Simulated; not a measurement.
# Ge: a line through an energy map, part 2 of 2

How does the energy of Ge (R-3, No. 148; 8 atoms in the cell) vary with lattice constant c, at lattice constant a (and b) = 9.663 Å?

DFT LDA, scalar-relativistic, plane waves, PAW. The steps go on from the part before.

### Step 10. Point (9.663 Å, 6.226 Å)

input.yaml

```yaml
crystal:
  lattice:
    - [4.8313, 2.7893523555, 2.0754666667]
    - [-4.8313, 2.7893523555, 2.0754666667]
    - [0.0, -5.5787047111, 2.0754666667]
  atoms:
    - { symbol: Ge, position: [0.7160372198, 0.7160372198, 0.7160372198] }
    - { symbol: Ge, position: [0.2839627802, 0.2839627802, 0.2839627802] }
    - { symbol: Ge, position: [0.0289443365, 0.7253625346, 0.5322921793] }
    - { symbol: Ge, position: [0.5322921793, 0.0289443365, 0.7253625346] }
    - { symbol: Ge, position: [0.7253625346, 0.5322921793, 0.0289443365] }
    - { symbol: Ge, position: [0.9710556635, 0.2746374654, 0.4677078207] }
    - { symbol: Ge, position: [0.4677078207, 0.9710556635, 0.2746374654] }
    - { symbol: Ge, position: [0.2746374654, 0.4677078207, 0.9710556635] }
basis:
  ecutwfc: 420
kpoints:
  mp_grid: { grid: [9, 9, 9] }
hamiltonian:
  xc: lda
  pseudopotentials: { kind: paw, paw: { folder: soft_1 } }
scf:
  occupations: { method: gaussian, width: 0.15 }
output:
  forces: true
  stress: true
  eigenvalues: true
```

On the command line:

```bash
dft run input.yaml --threads 4 --pin off --max-ram 8192MiB --backend cpu --events-out ev --progress --plain --runs-dir out
```

Log, cut to the lines that bear on the results:

```text
[...]
SCF converged after 10 iterations
Free energy (F): -33724.518790 eV
[...]
E sigma→0 (E₀):  -33724.512400 eV
Entropy (-TS):   -0.012781 eV (-1.598 meV/atom)
Fermi energy:    9.039324 eV
[...]
--- Forces (eV/Å), atoms counted from 1 ---
  atom   1  Ge    -0.00000000     0.00000000    -0.66442686
  atom   2  Ge     0.00000000    -0.00000000     0.66442686
  atom   3  Ge     0.09820716     0.36061821    -0.06376560
  atom   4  Ge    -0.36140811    -0.09525921    -0.06376560
  atom   5  Ge     0.26320095    -0.26535900    -0.06376560
  atom   6  Ge    -0.09820716    -0.36061821     0.06376560
  atom   7  Ge     0.36140811     0.09525921     0.06376560
  atom   8  Ge    -0.26320095     0.26535900     0.06376560
[...]
--- Stress (GPa, compression-positive) ---
        0.399958       0.000000       0.000000
       -0.000000       0.399958       0.000000
        0.000000       0.000000      -9.043254
  P = ⅓ Tr σ = -2.7478 GPa (-27.478 kbar)
--- Band table (eV; the first three rows and the last of 125) ---
[...]
```

Wall time 7.4 s (4 threads of AMD EPYC 9R45 (Zen 5), shared host); peak memory 1.3 GiB.

That is 45 meV/atom from the zero.

### Step 11. Point (9.663 Å, 6.366 Å)

Changes to input.yaml since step 10:

```diff
@@ -2,5 +2,5 @@
   lattice:
-    - [4.8313, 2.7893523555, 2.0754666667]
-    - [-4.8313, 2.7893523555, 2.0754666667]
-    - [0.0, -5.5787047111, 2.0754666667]
+    - [4.8313, 2.7893523555, 2.1219333333]
+    - [-4.8313, 2.7893523555, 2.1219333333]
+    - [0.0, -5.5787047111, 2.1219333333]
   atoms:
```

On the command line:

```bash
dft run input.yaml --threads 4 --pin off --max-ram 8192MiB --backend cpu --events-out ev --progress --plain --runs-dir out
```

Log, cut to the lines that bear on the results:

```text
Warning: <dir> the record states the generating functional pbe (its physics header spells it `PBE`), which answers neither for hamiltonian.xc's functional nor for the lda family's — results may be inconsistent (PPs are generated against a specific XC)
Warning: RAYON_NUM_THREADS=4 ignored (pool sized by the plan → 4); use --threads N
[...]
[... 3 set-up lines as earlier in the session ...]
[...]
Crystal: 8 atoms, lattice volume = 171.574 Å³
Basis set: ecut = 420 eV, 3319 PW (Γ)
Bands: 68, of which v1, the nominal top of the filled ones, is band 56 counted from 1 (55 counted from 0)
[... 1 set-up line as earlier in the session ...]
Space group: R-3 (ITA 148), of the structure as read, at distance tolerance 5.6e-5 Å
k-points: 125 of 729
[...]
SCF iter   1: F=—  HF=-33724.611873 eV  |F-HF|=—  |Δ(HF+E_count)|=         —  Δρ=2.95e-2  dr2=1.39e0  ethr=3.10e-3  ⟨swp⟩=5.8  Hψ=30204  notcnv=0
[...]
SCF iter  10: F=-33724.283267 eV  HF=-33724.283267 eV  |F-HF|=2.90e-9  |Δ(HF+E_count)|=   3.69e-8  Δρ=2.42e-6  dr2=1.10e-8  ethr=8.93e-11  ⟨swp⟩=9.7  Hψ=34777  notcnv=0
[...]
SCF converged after 10 iterations
Free energy (F): -33724.283267 eV
[...]
E sigma→0 (E₀):  -33724.275844 eV
Entropy (-TS):   -0.014846 eV (-1.856 meV/atom)
Fermi energy:    8.704973 eV
[...]
--- Forces (eV/Å), atoms counted from 1 ---
  atom   1  Ge    -0.00000000     0.00000000    -0.77670362
  atom   2  Ge     0.00000000    -0.00000000     0.77670362
  atom   3  Ge     0.13685722     0.40951454    -0.09091726
  atom   4  Ge    -0.42307860    -0.08623544    -0.09091726
  atom   5  Ge     0.28622138    -0.32327910    -0.09091726
  atom   6  Ge    -0.13685722    -0.40951454     0.09091726
  atom   7  Ge     0.42307860     0.08623544     0.09091726
  atom   8  Ge    -0.28622138     0.32327910     0.09091726
[...]
--- Stress (GPa, compression-positive) ---
       -0.047160       0.000000       0.000000
       -0.000000      -0.047160       0.000000
        0.000000       0.000000     -10.953284
  P = ⅓ Tr σ = -3.6825 GPa (-36.825 kbar)
--- Band table (eV; the first three rows and the last of 125) ---
[...]
```

Wall time 7.3 s (4 threads of AMD EPYC 9R45 (Zen 5), shared host); peak memory 1.3 GiB.

Energy on the map's scale: 74 meV/atom.

### Step 12. Grid point (9.663 Å, 6.505 Å)

Changes to input.yaml since step 11:

```diff
@@ -2,5 +2,5 @@
   lattice:
-    - [4.8313, 2.7893523555, 2.1219333333]
-    - [-4.8313, 2.7893523555, 2.1219333333]
-    - [0.0, -5.5787047111, 2.1219333333]
+    - [4.8313, 2.7893523555, 2.1684]
+    - [-4.8313, 2.7893523555, 2.1684]
+    - [0.0, -5.5787047111, 2.1684]
   atoms:
```

On the command line:

```bash
dft run input.yaml --threads 4 --pin off --max-ram 8192MiB --backend cpu --events-out ev --progress --plain --runs-dir out
```

Log, cut to the lines that bear on the results:

```text
[...]
SCF converged after 10 iterations
Free energy (F): -33724.008902 eV
[...]
E sigma→0 (E₀):  -33724.000234 eV
Entropy (-TS):   -0.017335 eV (-2.167 meV/atom)
Fermi energy:    8.386151 eV
[...]
--- Forces (eV/Å), atoms counted from 1 ---
  atom   1  Ge    -0.00000000     0.00000000    -0.85207302
  atom   2  Ge     0.00000000    -0.00000000     0.85207302
  atom   3  Ge     0.16977971     0.44551210    -0.11190187
  atom   4  Ge    -0.47071465    -0.07572251    -0.11190187
  atom   5  Ge     0.30093495    -0.36978959    -0.11190187
  atom   6  Ge    -0.16977971    -0.44551210     0.11190187
  atom   7  Ge     0.47071465     0.07572251     0.11190187
  atom   8  Ge    -0.30093495     0.36978959     0.11190187
[...]
--- Stress (GPa, compression-positive) ---
       -0.449719       0.000000       0.000000
       -0.000000      -0.449719       0.000000
        0.000000       0.000000     -12.372157
  P = ⅓ Tr σ = -4.4239 GPa (-44.239 kbar)
--- Band table (eV; the first three rows and the last of 125) ---
[...]
```

Wall time 7.6 s (4 threads of AMD EPYC 9R45 (Zen 5), shared host); peak memory 1.3 GiB.

Energy on the map's scale: 108 meV/atom.

### Step 13. The line in numbers

The summary covers parts 1 to 2.

| lattice constant c (Å) | step | energy (meV/atom) | slope (meV/atom per Å) | pressure (GPa) | largest force on an atom (eV/Å) |
| --- | --- | --- | --- | --- | --- |
| 5.111 | 3 | 232 | −742 | 18.4 | 2.70 |
| 5.251 | 4 | 143 | −549 | 13.7 | 1.87 |
| 5.390 | 5 | 78 | −380 | 9.8 | 1.23 |
| 5.529 | 6 | 35 | −236 | 6.5 | 0.70 |
| 5.669 | 7 | 11 | −114 | 3.9 | 0.29 |
| 5.808 | 8 | 2.7 | −13 | 1.7 | 0.11 |
| 5.948 | 9 | 7 | 71 | −0.1 | 0.30 |
| 6.087 | – | 22 | 138 | −1.6 | 0.51 |
| 6.226 | 10 | 45 | 190 | −2.7 | 0.66 |
| 6.366 | 11 | 74 | 230 | −3.7 | 0.78 |
| 6.505 | 12 | 108 | 260 | −4.4 | 0.85 |

Energies count from the relaxed crystal. Rows without a step come from runs not printed here or follow by symmetry. Slopes come from the forces (and the stress, where the cell changes), not from differences of energies.

**Reading.** Along the line the energy is lowest at 5.808 Å, 2.7 meV/atom from the zero. Energies and slopes round the minimum, fitted together, put the minimum at 5.8277 Å, with a curvature of about 640 meV/atom per Å². The well is lopsided: two grid steps out, the energy rises by 33 meV/atom towards smaller values and 19 meV/atom towards larger ones. The highest point computed, at 5.111 Å, lies 230 meV/atom above the lowest. This is one cut through a surface in two coordinates; the map's lowest point lies off it. A rigid map gives upper bounds: relaxing the other coordinates can only lower a point.
